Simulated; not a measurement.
# InH₃ (triplet): PBE, revPBE, r2SCAN, PBE0 over a scan of the scale of all distances, def2-SVP

Aim: run InH₃ (triplet) with these functionals over a scan of the scale of all distances, and hold them against the top wave-function level at the same points.

Program: an electronic-structure code, Gaussian basis. Level of theory: def2-SVP, all electrons in the functionals. These are calculated values, not measurements.

Plan: PBE, revPBE, r2SCAN, PBE0, at 0.883; 1.000; 1.119; 1.296; 1.507; 1.720; 1.970; 2.364.

12 further runs of the same task are left out: 4 for a known fault of the program, 6 that didn't finish, 2 set aside as unsound or not needed.

### Step 1. What is computed

The geometry derives from a PBE0/def2-TZVP stationary point (not a proven minimum). All distances are scaled together. No spin-orbit coupling is included. Elements past krypton take def2 core potentials.

4 atoms, charge 0, spin multiplicity 3.

Atoms are counted from 1 here; the program's logs count them from 0.

Bond lengths: In1–H2 1.760 Å, H3–H4 0.769 Å.

As a file:

```
In    0.0000    0.0170   -0.0385
H     0.0000   -1.7263   -0.2766
H     0.3845   -0.1070    2.3287
H    -0.3845   -0.1070    2.3287
```

No dispersion term is added.

The geometry shown and the zero of energy belong to the point 1.000. The yardstick, FCI, and other wave-function levels (R restricted, U unrestricted, valence and pair active spaces) come from earlier runs.

### Step 2. PBE, 0.883

The input, in.yaml:

```yaml
crystal:
  periodic: [false, false, false]
  atoms:
    - {symbol: In, position_ang: [0.000000, 0.015041, -0.033958]}
    - {symbol: H, position_ang: [0.000000, -1.524337, -0.244266]}
    - {symbol: H, position_ang: [0.339553, -0.094516, 2.056283]}
    - {symbol: H, position_ang: [-0.339553, -0.094516, 2.056283]}
basis:
  gaussian: {orbitals: def2-SVP}
magnetization: {spin_polarized: true, initial_magnetization: 2}
hamiltonian: {xc: {name: PBE}}
output: {orbitals: {seedname: orbitals}}
```

Run with:

```bash
$ dft run in.yaml --threads 1 --pin off --events-out ev --progress --plain --max-ram 2393MiB
```

What it wrote, shortened:

```text
Functional definition: PBE
  name "PBE"
  cite "Perdew, Burke & Ernzerhof, Phys. Rev. Lett. 77, 3865 (1996) doi:10.1103/PhysRevLett.77.3865"
  parent pbe
[...]
490 factors; their error is unknown
[...]
mean field -5218.42319315 eV, -191.7735151742 hartree, gradient 1.7e-5 eV, S^2 2.002019; 0 other end points of the search recorded, 0 dependent functions left out
reference -5218.42323532 eV, -191.7735167238 hartree; 13, 11 occupied and 28, 30 virtual orbitals, 490 factors
Total energy: -5218.42323532 eV, -191.7735167238 hartree
```

It took 0.84 s on 1 thread of Arm Neoverse V2, shared host.

From the report: ⟨S²⟩ of the determinant 2.002 (pure triplet: 2.00).

### Step 3. PBE, 1.000

The input, in.yaml:

```yaml
crystal:
  periodic: [false, false, false]
  atoms:
    - {symbol: In, position_ang: [0.000000, 0.017034, -0.038458]}
    - {symbol: H, position_ang: [0.000000, -1.726316, -0.276632]}
    - {symbol: H, position_ang: [0.384545, -0.107040, 2.328746]}
    - {symbol: H, position_ang: [-0.384545, -0.107040, 2.328746]}
basis:
  gaussian: {orbitals: def2-SVP}
magnetization: {spin_polarized: true, initial_magnetization: 2}
hamiltonian: {xc: {name: PBE}}
output: {orbitals: {seedname: orbitals}}
```

Launched as before.

What it wrote, shortened:

```text
Functional definition: PBE
  name "PBE"
  cite "Perdew, Burke & Ernzerhof, Phys. Rev. Lett. 77, 3865 (1996) doi:10.1103/PhysRevLett.77.3865"
  parent pbe
[...]
490 factors; their error is unknown
[...]
mean field -5219.07155971 eV, -191.7973422055 hartree, gradient 5.7e-6 eV, S^2 2.003641; 2 other end points of the search recorded, 0 dependent functions left out
reference -5219.07160077 eV, -191.7973437144 hartree; 13, 11 occupied and 28, 30 virtual orbitals, 490 factors
Total energy: -5219.07160077 eV, -191.7973437144 hartree
```

It took 0.87 s on 1 thread of Arm Neoverse V2, shared host.

From the report: ⟨S²⟩ of the determinant 2.004 (pure triplet: 2.00).

### Step 4. PBE, 1.119

The input, in.yaml:

```yaml
crystal:
  periodic: [false, false, false]
  atoms:
    - {symbol: In, position_ang: [0.000000, 0.019061, -0.043034]}
    - {symbol: H, position_ang: [0.000000, -1.931748, -0.309551]}
    - {symbol: H, position_ang: [0.430306, -0.119778, 2.605867]}
    - {symbol: H, position_ang: [-0.430306, -0.119778, 2.605867]}
basis:
  gaussian: {orbitals: def2-SVP}
magnetization: {spin_polarized: true, initial_magnetization: 2}
hamiltonian: {xc: {name: PBE}}
output: {orbitals: {seedname: orbitals}}
```

Launched as before.

What it wrote, shortened:

```text
Functional definition: PBE
  name "PBE"
  cite "Perdew, Burke & Ernzerhof, Phys. Rev. Lett. 77, 3865 (1996) doi:10.1103/PhysRevLett.77.3865"
  parent pbe
[...]
490 factors; their error is unknown
[...]
mean field -5218.92149872 eV, -191.7918275658 hartree, gradient 1.4e-5 eV, S^2 2.006420; 5 other end points of the search recorded, 0 dependent functions left out
reference -5218.92154010 eV, -191.7918290866 hartree; 13, 11 occupied and 28, 30 virtual orbitals, 490 factors
Total energy: -5218.92154010 eV, -191.7918290866 hartree
```

Run time: 1.7 s. Hardware: 1 thread of Arm Neoverse V2, shared host.

From the report: ⟨S²⟩ of the determinant 2.006 (pure triplet: 2.00).

From 1.000: +3.5 kcal/mol.

### Step 5. PBE, 1.296

The input, in.yaml:

```yaml
crystal:
  periodic: [false, false, false]
  atoms:
    - {symbol: In, position_ang: [0.000000, 0.022076, -0.049841]}
    - {symbol: H, position_ang: [0.000000, -2.237306, -0.358515]}
    - {symbol: H, position_ang: [0.498370, -0.138724, 3.018055]}
    - {symbol: H, position_ang: [-0.498370, -0.138724, 3.018055]}
basis:
  gaussian: {orbitals: def2-SVP}
magnetization: {spin_polarized: true, initial_magnetization: 2}
hamiltonian: {xc: {name: PBE}}
output: {orbitals: {seedname: orbitals}}
```

Launched as before.

What it wrote, shortened:

```text
Functional definition: PBE
  name "PBE"
  cite "Perdew, Burke & Ernzerhof, Phys. Rev. Lett. 77, 3865 (1996) doi:10.1103/PhysRevLett.77.3865"
  parent pbe
[...]
490 factors; their error is unknown
[...]
mean field -5218.20851939 eV, -191.7656260589 hartree, gradient 7.6e-6 eV, S^2 2.008494; 4 other end points of the search recorded, 0 dependent functions left out
reference -5218.20856110 eV, -191.7656275918 hartree; 13, 11 occupied and 28, 30 virtual orbitals, 490 factors
Total energy: -5218.20856110 eV, -191.7656275918 hartree
```

Wall time 1.7 s (1 thread of Arm Neoverse V2, shared host).

From the report: ⟨S²⟩ of the determinant 2.008 (pure triplet: 2.00).

From 1.000: +19.9 kcal/mol.

### Step 6. PBE, 1.507

The input, in.yaml:

```yaml
crystal:
  periodic: [false, false, false]
  atoms:
    - {symbol: In, position_ang: [0.000000, 0.025670, -0.057956]}
    - {symbol: H, position_ang: [0.000000, -2.601558, -0.416884]}
    - {symbol: H, position_ang: [0.579509, -0.161309, 3.509421]}
    - {symbol: H, position_ang: [-0.579509, -0.161309, 3.509421]}
basis:
  gaussian: {orbitals: def2-SVP}
magnetization: {spin_polarized: true, initial_magnetization: 2}
hamiltonian: {xc: {name: PBE}}
output: {orbitals: {seedname: orbitals}}
```

Same command.

What it wrote, shortened:

```text
Functional definition: PBE
  name "PBE"
  cite "Perdew, Burke & Ernzerhof, Phys. Rev. Lett. 77, 3865 (1996) doi:10.1103/PhysRevLett.77.3865"
  parent pbe
[...]
490 factors; their error is unknown
[...]
mean field -5217.28679078 eV, -191.7317531571 hartree, gradient 5.7e-6 eV, S^2 2.004744; 5 other end points of the search recorded, 0 dependent functions left out
reference -5217.28683479 eV, -191.7317547745 hartree; 13, 11 occupied and 28, 30 virtual orbitals, 490 factors
Total energy: -5217.28683479 eV, -191.7317547745 hartree
```

It took 2.3 s on 1 thread of Arm Neoverse V2, shared host.

From the report: ⟨S²⟩ of the determinant 2.005 (pure triplet: 2.00).

From 1.000: +41.2 kcal/mol.

### Step 7. PBE, 1.720

The input, in.yaml:

```yaml
crystal:
  periodic: [false, false, false]
  atoms:
    - {symbol: In, position_ang: [0.000000, 0.029298, -0.066147]}
    - {symbol: H, position_ang: [0.000000, -2.969264, -0.475807]}
    - {symbol: H, position_ang: [0.661417, -0.184109, 4.005444]}
    - {symbol: H, position_ang: [-0.661417, -0.184109, 4.005444]}
basis:
  gaussian: {orbitals: def2-SVP}
magnetization: {spin_polarized: true, initial_magnetization: 2}
hamiltonian: {xc: {name: PBE}}
output: {orbitals: {seedname: orbitals}}
```

The command is unchanged.

What it wrote, shortened:

```text
Functional definition: PBE
  name "PBE"
  cite "Perdew, Burke & Ernzerhof, Phys. Rev. Lett. 77, 3865 (1996) doi:10.1103/PhysRevLett.77.3865"
  parent pbe
[...]
490 factors; their error is unknown
[...]
mean field -5216.45064530 eV, -191.7010253774 hartree, gradient 3.4e-6 eV, S^2 2.002225; 6 other end points of the search recorded, 0 dependent functions left out
reference -5216.45068991 eV, -191.7010270168 hartree; 13, 11 occupied and 28, 30 virtual orbitals, 490 factors
Total energy: -5216.45068991 eV, -191.7010270168 hartree
```

Wall time 2.9 s (1 thread of Arm Neoverse V2, shared host).

From the report: ⟨S²⟩ of the determinant 2.002 (pure triplet: 2.00).

From 1.000: +60.4 kcal/mol.

### Step 8. PBE, 1.970

The input, in.yaml:

```yaml
crystal:
  periodic: [false, false, false]
  atoms:
    - {symbol: In, position_ang: [0.000000, 0.033557, -0.075762]}
    - {symbol: H, position_ang: [0.000000, -3.400843, -0.544965]}
    - {symbol: H, position_ang: [0.757554, -0.210869, 4.587630]}
    - {symbol: H, position_ang: [-0.757554, -0.210869, 4.587630]}
basis:
  gaussian: {orbitals: def2-SVP}
magnetization: {spin_polarized: true, initial_magnetization: 2}
hamiltonian: {xc: {name: PBE}}
output: {orbitals: {seedname: orbitals}}
```

Launched as before.

What it wrote, shortened:

```text
Functional definition: PBE
  name "PBE"
  cite "Perdew, Burke & Ernzerhof, Phys. Rev. Lett. 77, 3865 (1996) doi:10.1103/PhysRevLett.77.3865"
  parent pbe
[...]
490 factors; their error is unknown
[...]
mean field -5215.60917160 eV, -191.6701017896 hartree, gradient 4.2e-6 eV, S^2 2.001487; 7 other end points of the search recorded, 0 dependent functions left out
reference -5215.60922079 eV, -191.6701035972 hartree; 13, 11 occupied and 28, 30 virtual orbitals, 490 factors
Total energy: -5215.60922079 eV, -191.6701035972 hartree
```

It took 3.8 s on 1 thread of Arm Neoverse V2, shared host.

From the report: ⟨S²⟩ of the determinant 2.001 (pure triplet: 2.00).

From 1.000: +79.8 kcal/mol.

### Step 9. PBE, 2.364

The input, in.yaml:

```yaml
crystal:
  periodic: [false, false, false]
  atoms:
    - {symbol: In, position_ang: [0.000000, 0.040268, -0.090914]}
    - {symbol: H, position_ang: [0.000000, -4.081011, -0.653958]}
    - {symbol: H, position_ang: [0.909064, -0.253043, 5.505156]}
    - {symbol: H, position_ang: [-0.909064, -0.253043, 5.505156]}
basis:
  gaussian: {orbitals: def2-SVP}
magnetization: {spin_polarized: true, initial_magnetization: 2}
hamiltonian: {xc: {name: PBE}}
output: {orbitals: {seedname: orbitals}}
```

Launched as before.

What it wrote, shortened:

```text
Functional definition: PBE
  name "PBE"
  cite "Perdew, Burke & Ernzerhof, Phys. Rev. Lett. 77, 3865 (1996) doi:10.1103/PhysRevLett.77.3865"
  parent pbe
[...]
490 factors; their error is unknown
[...]
mean field -5214.61417655 eV, -191.6335363958 hartree, gradient 2.6e-6 eV, S^2 2.204893; 13 other end points of the search recorded, 0 dependent functions left out
reference -5214.61423276 eV, -191.6335384613 hartree; 13, 11 occupied and 28, 30 virtual orbitals, 490 factors
Total energy: -5214.61423276 eV, -191.6335384613 hartree
```

Run time: 6.5 s. Hardware: 1 thread of Arm Neoverse V2, shared host.

From the report: ⟨S²⟩ of the determinant 2.205 (pure triplet: 2.00).

From 1.000: +102.8 kcal/mol.

### Step 10. revPBE, 0.883

The input, in.yaml:

```yaml
crystal:
  periodic: [false, false, false]
  atoms:
    - {symbol: In, position_ang: [0.000000, 0.015041, -0.033958]}
    - {symbol: H, position_ang: [0.000000, -1.524337, -0.244266]}
    - {symbol: H, position_ang: [0.339553, -0.094516, 2.056283]}
    - {symbol: H, position_ang: [-0.339553, -0.094516, 2.056283]}
basis:
  gaussian: {orbitals: def2-SVP}
magnetization: {spin_polarized: true, initial_magnetization: 2}
hamiltonian: {xc: {name: revPBE}}
```

Same command.

What it wrote, shortened:

```text
Functional definition: revPBE
  name "revPBE"
  cite "Zhang & Yang, Phys. Rev. Lett. 80, 890 (1998) doi:10.1103/PhysRevLett.80.890"
  cite "Perdew, Burke & Ernzerhof, Phys. Rev. Lett. 77, 3865 (1996) doi:10.1103/PhysRevLett.77.3865"
[...]
490 factors; their error is unknown
[...]
mean field -5220.12566813 eV, -191.8360799757 hartree, gradient 1.8e-5 eV, S^2 2.002225; 0 other end points of the search recorded, 0 dependent functions left out
reference -5220.12572053 eV, -191.8360819012 hartree; 13, 11 occupied and 28, 30 virtual orbitals, 490 factors
Total energy: -5220.12572053 eV, -191.8360819012 hartree
```

Wall time 0.81 s (1 thread of Arm Neoverse V2, shared host).

From the report: ⟨S²⟩ of the determinant 2.002 (pure triplet: 2.00).

### Step 11. revPBE, 1.000

The input, in.yaml:

```yaml
crystal:
  periodic: [false, false, false]
  atoms:
    - {symbol: In, position_ang: [0.000000, 0.017034, -0.038458]}
    - {symbol: H, position_ang: [0.000000, -1.726316, -0.276632]}
    - {symbol: H, position_ang: [0.384545, -0.107040, 2.328746]}
    - {symbol: H, position_ang: [-0.384545, -0.107040, 2.328746]}
basis:
  gaussian: {orbitals: def2-SVP}
magnetization: {spin_polarized: true, initial_magnetization: 2}
hamiltonian: {xc: {name: revPBE}}
```

Launched as before.

What it wrote, shortened:

```text
Functional definition: revPBE
  name "revPBE"
  cite "Zhang & Yang, Phys. Rev. Lett. 80, 890 (1998) doi:10.1103/PhysRevLett.80.890"
  cite "Perdew, Burke & Ernzerhof, Phys. Rev. Lett. 77, 3865 (1996) doi:10.1103/PhysRevLett.77.3865"
[...]
490 factors; their error is unknown
[...]
mean field -5220.79863465 eV, -191.8608110391 hartree, gradient 7.0e-6 eV, S^2 2.003793; 2 other end points of the search recorded, 0 dependent functions left out
reference -5220.79868567 eV, -191.8608129140 hartree; 13, 11 occupied and 28, 30 virtual orbitals, 490 factors
Total energy: -5220.79868567 eV, -191.8608129140 hartree
```

Wall time 0.9 s (1 thread of Arm Neoverse V2, shared host).

From the report: ⟨S²⟩ of the determinant 2.004 (pure triplet: 2.00).

### Step 12. revPBE, 1.119

The input, in.yaml:

```yaml
crystal:
  periodic: [false, false, false]
  atoms:
    - {symbol: In, position_ang: [0.000000, 0.019061, -0.043034]}
    - {symbol: H, position_ang: [0.000000, -1.931748, -0.309551]}
    - {symbol: H, position_ang: [0.430306, -0.119778, 2.605867]}
    - {symbol: H, position_ang: [-0.430306, -0.119778, 2.605867]}
basis:
  gaussian: {orbitals: def2-SVP}
magnetization: {spin_polarized: true, initial_magnetization: 2}
hamiltonian: {xc: {name: revPBE}}
```

Launched as before.

What it wrote, shortened:

```text
Functional definition: revPBE
  name "revPBE"
  cite "Zhang & Yang, Phys. Rev. Lett. 80, 890 (1998) doi:10.1103/PhysRevLett.80.890"
  cite "Perdew, Burke & Ernzerhof, Phys. Rev. Lett. 77, 3865 (1996) doi:10.1103/PhysRevLett.77.3865"
[...]
490 factors; their error is unknown
[...]
mean field -5220.66362880 eV, -191.8558496655 hartree, gradient 7.3e-6 eV, S^2 2.006716; 5 other end points of the search recorded, 0 dependent functions left out
reference -5220.66368021 eV, -191.8558515548 hartree; 13, 11 occupied and 28, 30 virtual orbitals, 490 factors
Total energy: -5220.66368021 eV, -191.8558515548 hartree
```

Run time: 1.6 s. Hardware: 1 thread of Arm Neoverse V2, shared host.

From the report: ⟨S²⟩ of the determinant 2.007 (pure triplet: 2.00).

From 1.000: +3.1 kcal/mol.

### Step 13. revPBE, 1.296

The input, in.yaml:

```yaml
crystal:
  periodic: [false, false, false]
  atoms:
    - {symbol: In, position_ang: [0.000000, 0.022076, -0.049841]}
    - {symbol: H, position_ang: [0.000000, -2.237306, -0.358515]}
    - {symbol: H, position_ang: [0.498370, -0.138724, 3.018055]}
    - {symbol: H, position_ang: [-0.498370, -0.138724, 3.018055]}
basis:
  gaussian: {orbitals: def2-SVP}
magnetization: {spin_polarized: true, initial_magnetization: 2}
hamiltonian: {xc: {name: revPBE}}
```

The command is unchanged.

What it wrote, shortened:

```text
Functional definition: revPBE
  name "revPBE"
  cite "Zhang & Yang, Phys. Rev. Lett. 80, 890 (1998) doi:10.1103/PhysRevLett.80.890"
  cite "Perdew, Burke & Ernzerhof, Phys. Rev. Lett. 77, 3865 (1996) doi:10.1103/PhysRevLett.77.3865"
[...]
490 factors; their error is unknown
[...]
mean field -5219.96194184 eV, -191.8300631454 hartree, gradient 1.0e-5 eV, S^2 2.009463; 4 other end points of the search recorded, 0 dependent functions left out
reference -5219.96199362 eV, -191.8300650480 hartree; 13, 11 occupied and 28, 30 virtual orbitals, 490 factors
Total energy: -5219.96199362 eV, -191.8300650480 hartree
```

It took 1.6 s on 1 thread of Arm Neoverse V2, shared host.

From the report: ⟨S²⟩ of the determinant 2.009 (pure triplet: 2.00).

From 1.000: +19.3 kcal/mol.

### Step 14. revPBE, 1.507

The input, in.yaml:

```yaml
crystal:
  periodic: [false, false, false]
  atoms:
    - {symbol: In, position_ang: [0.000000, 0.025670, -0.057956]}
    - {symbol: H, position_ang: [0.000000, -2.601558, -0.416884]}
    - {symbol: H, position_ang: [0.579509, -0.161309, 3.509421]}
    - {symbol: H, position_ang: [-0.579509, -0.161309, 3.509421]}
basis:
  gaussian: {orbitals: def2-SVP}
magnetization: {spin_polarized: true, initial_magnetization: 2}
hamiltonian: {xc: {name: revPBE}}
```

Same command.

What it wrote, shortened:

```text
Functional definition: revPBE
  name "revPBE"
  cite "Zhang & Yang, Phys. Rev. Lett. 80, 890 (1998) doi:10.1103/PhysRevLett.80.890"
  cite "Perdew, Burke & Ernzerhof, Phys. Rev. Lett. 77, 3865 (1996) doi:10.1103/PhysRevLett.77.3865"
[...]
490 factors; their error is unknown
[...]
mean field -5219.05293732 eV, -191.7966578455 hartree, gradient 5.9e-6 eV, S^2 2.005669; 7 other end points of the search recorded, 0 dependent functions left out
reference -5219.05299191 eV, -191.7966598515 hartree; 13, 11 occupied and 28, 30 virtual orbitals, 490 factors
Total energy: -5219.05299191 eV, -191.7966598515 hartree
```

Wall time 2.3 s (1 thread of Arm Neoverse V2, shared host).

From the report: ⟨S²⟩ of the determinant 2.006 (pure triplet: 2.00).

From 1.000: +40.3 kcal/mol.

### Step 15. revPBE, 1.720

The input, in.yaml:

```yaml
crystal:
  periodic: [false, false, false]
  atoms:
    - {symbol: In, position_ang: [0.000000, 0.029298, -0.066147]}
    - {symbol: H, position_ang: [0.000000, -2.969264, -0.475807]}
    - {symbol: H, position_ang: [0.661417, -0.184109, 4.005444]}
    - {symbol: H, position_ang: [-0.661417, -0.184109, 4.005444]}
basis:
  gaussian: {orbitals: def2-SVP}
magnetization: {spin_polarized: true, initial_magnetization: 2}
hamiltonian: {xc: {name: revPBE}}
```

Launched as before.

What it wrote, shortened:

```text
Functional definition: revPBE
  name "revPBE"
  cite "Zhang & Yang, Phys. Rev. Lett. 80, 890 (1998) doi:10.1103/PhysRevLett.80.890"
  cite "Perdew, Burke & Ernzerhof, Phys. Rev. Lett. 77, 3865 (1996) doi:10.1103/PhysRevLett.77.3865"
[...]
490 factors; their error is unknown
[...]
mean field -5218.23597556 eV, -191.7666350546 hartree, gradient 1.3e-6 eV, S^2 2.002771; 6 other end points of the search recorded, 0 dependent functions left out
reference -5218.23603085 eV, -191.7666370864 hartree; 13, 11 occupied and 28, 30 virtual orbitals, 490 factors
Total energy: -5218.23603085 eV, -191.7666370864 hartree
```

It took 2.9 s on 1 thread of Arm Neoverse V2, shared host.

From the report: ⟨S²⟩ of the determinant 2.003 (pure triplet: 2.00).

From 1.000: +59.1 kcal/mol.

### Step 16. revPBE, 1.970

The input, in.yaml:

```yaml
crystal:
  periodic: [false, false, false]
  atoms:
    - {symbol: In, position_ang: [0.000000, 0.033557, -0.075762]}
    - {symbol: H, position_ang: [0.000000, -3.400843, -0.544965]}
    - {symbol: H, position_ang: [0.757554, -0.210869, 4.587630]}
    - {symbol: H, position_ang: [-0.757554, -0.210869, 4.587630]}
basis:
  gaussian: {orbitals: def2-SVP}
magnetization: {spin_polarized: true, initial_magnetization: 2}
hamiltonian: {xc: {name: revPBE}}
```

Launched as before.

What it wrote, shortened:

```text
Functional definition: revPBE
  name "revPBE"
  cite "Zhang & Yang, Phys. Rev. Lett. 80, 890 (1998) doi:10.1103/PhysRevLett.80.890"
  cite "Perdew, Burke & Ernzerhof, Phys. Rev. Lett. 77, 3865 (1996) doi:10.1103/PhysRevLett.77.3865"
[...]
490 factors; their error is unknown
[...]
mean field -5217.41714893 eV, -191.7365437309 hartree, gradient 5.9e-6 eV, S^2 2.001881; 8 other end points of the search recorded, 0 dependent functions left out
reference -5217.41721003 eV, -191.7365459761 hartree; 13, 11 occupied and 28, 30 virtual orbitals, 490 factors
Total energy: -5217.41721003 eV, -191.7365459761 hartree
```

Wall time 4.2 s (1 thread of Arm Neoverse V2, shared host).

From the report: ⟨S²⟩ of the determinant 2.002 (pure triplet: 2.00).

From 1.000: +78.0 kcal/mol.

### Step 17. revPBE, 2.364

The input, in.yaml:

```yaml
crystal:
  periodic: [false, false, false]
  atoms:
    - {symbol: In, position_ang: [0.000000, 0.040268, -0.090914]}
    - {symbol: H, position_ang: [0.000000, -4.081011, -0.653958]}
    - {symbol: H, position_ang: [0.909064, -0.253043, 5.505156]}
    - {symbol: H, position_ang: [-0.909064, -0.253043, 5.505156]}
basis:
  gaussian: {orbitals: def2-SVP}
magnetization: {spin_polarized: true, initial_magnetization: 2}
hamiltonian: {xc: {name: revPBE}}
```

The command is unchanged.

What it wrote, shortened:

```text
Functional definition: revPBE
  name "revPBE"
  cite "Zhang & Yang, Phys. Rev. Lett. 80, 890 (1998) doi:10.1103/PhysRevLett.80.890"
  cite "Perdew, Burke & Ernzerhof, Phys. Rev. Lett. 77, 3865 (1996) doi:10.1103/PhysRevLett.77.3865"
[...]
490 factors; their error is unknown
[...]
mean field -5216.44368051 eV, -191.7007694262 hartree, gradient 3.0e-6 eV, S^2 2.166617; 14 other end points of the search recorded, 0 dependent functions left out
reference -5216.44375019 eV, -191.7007719868 hartree; 13, 11 occupied and 28, 30 virtual orbitals, 490 factors
Total energy: -5216.44375019 eV, -191.7007719868 hartree
```

Run time: 8.5 s. Hardware: 1 thread of Arm Neoverse V2, shared host.

From the report: ⟨S²⟩ of the determinant 2.167 (pure triplet: 2.00).

From 1.000: +100.4 kcal/mol.

[end of part 1 of 3]
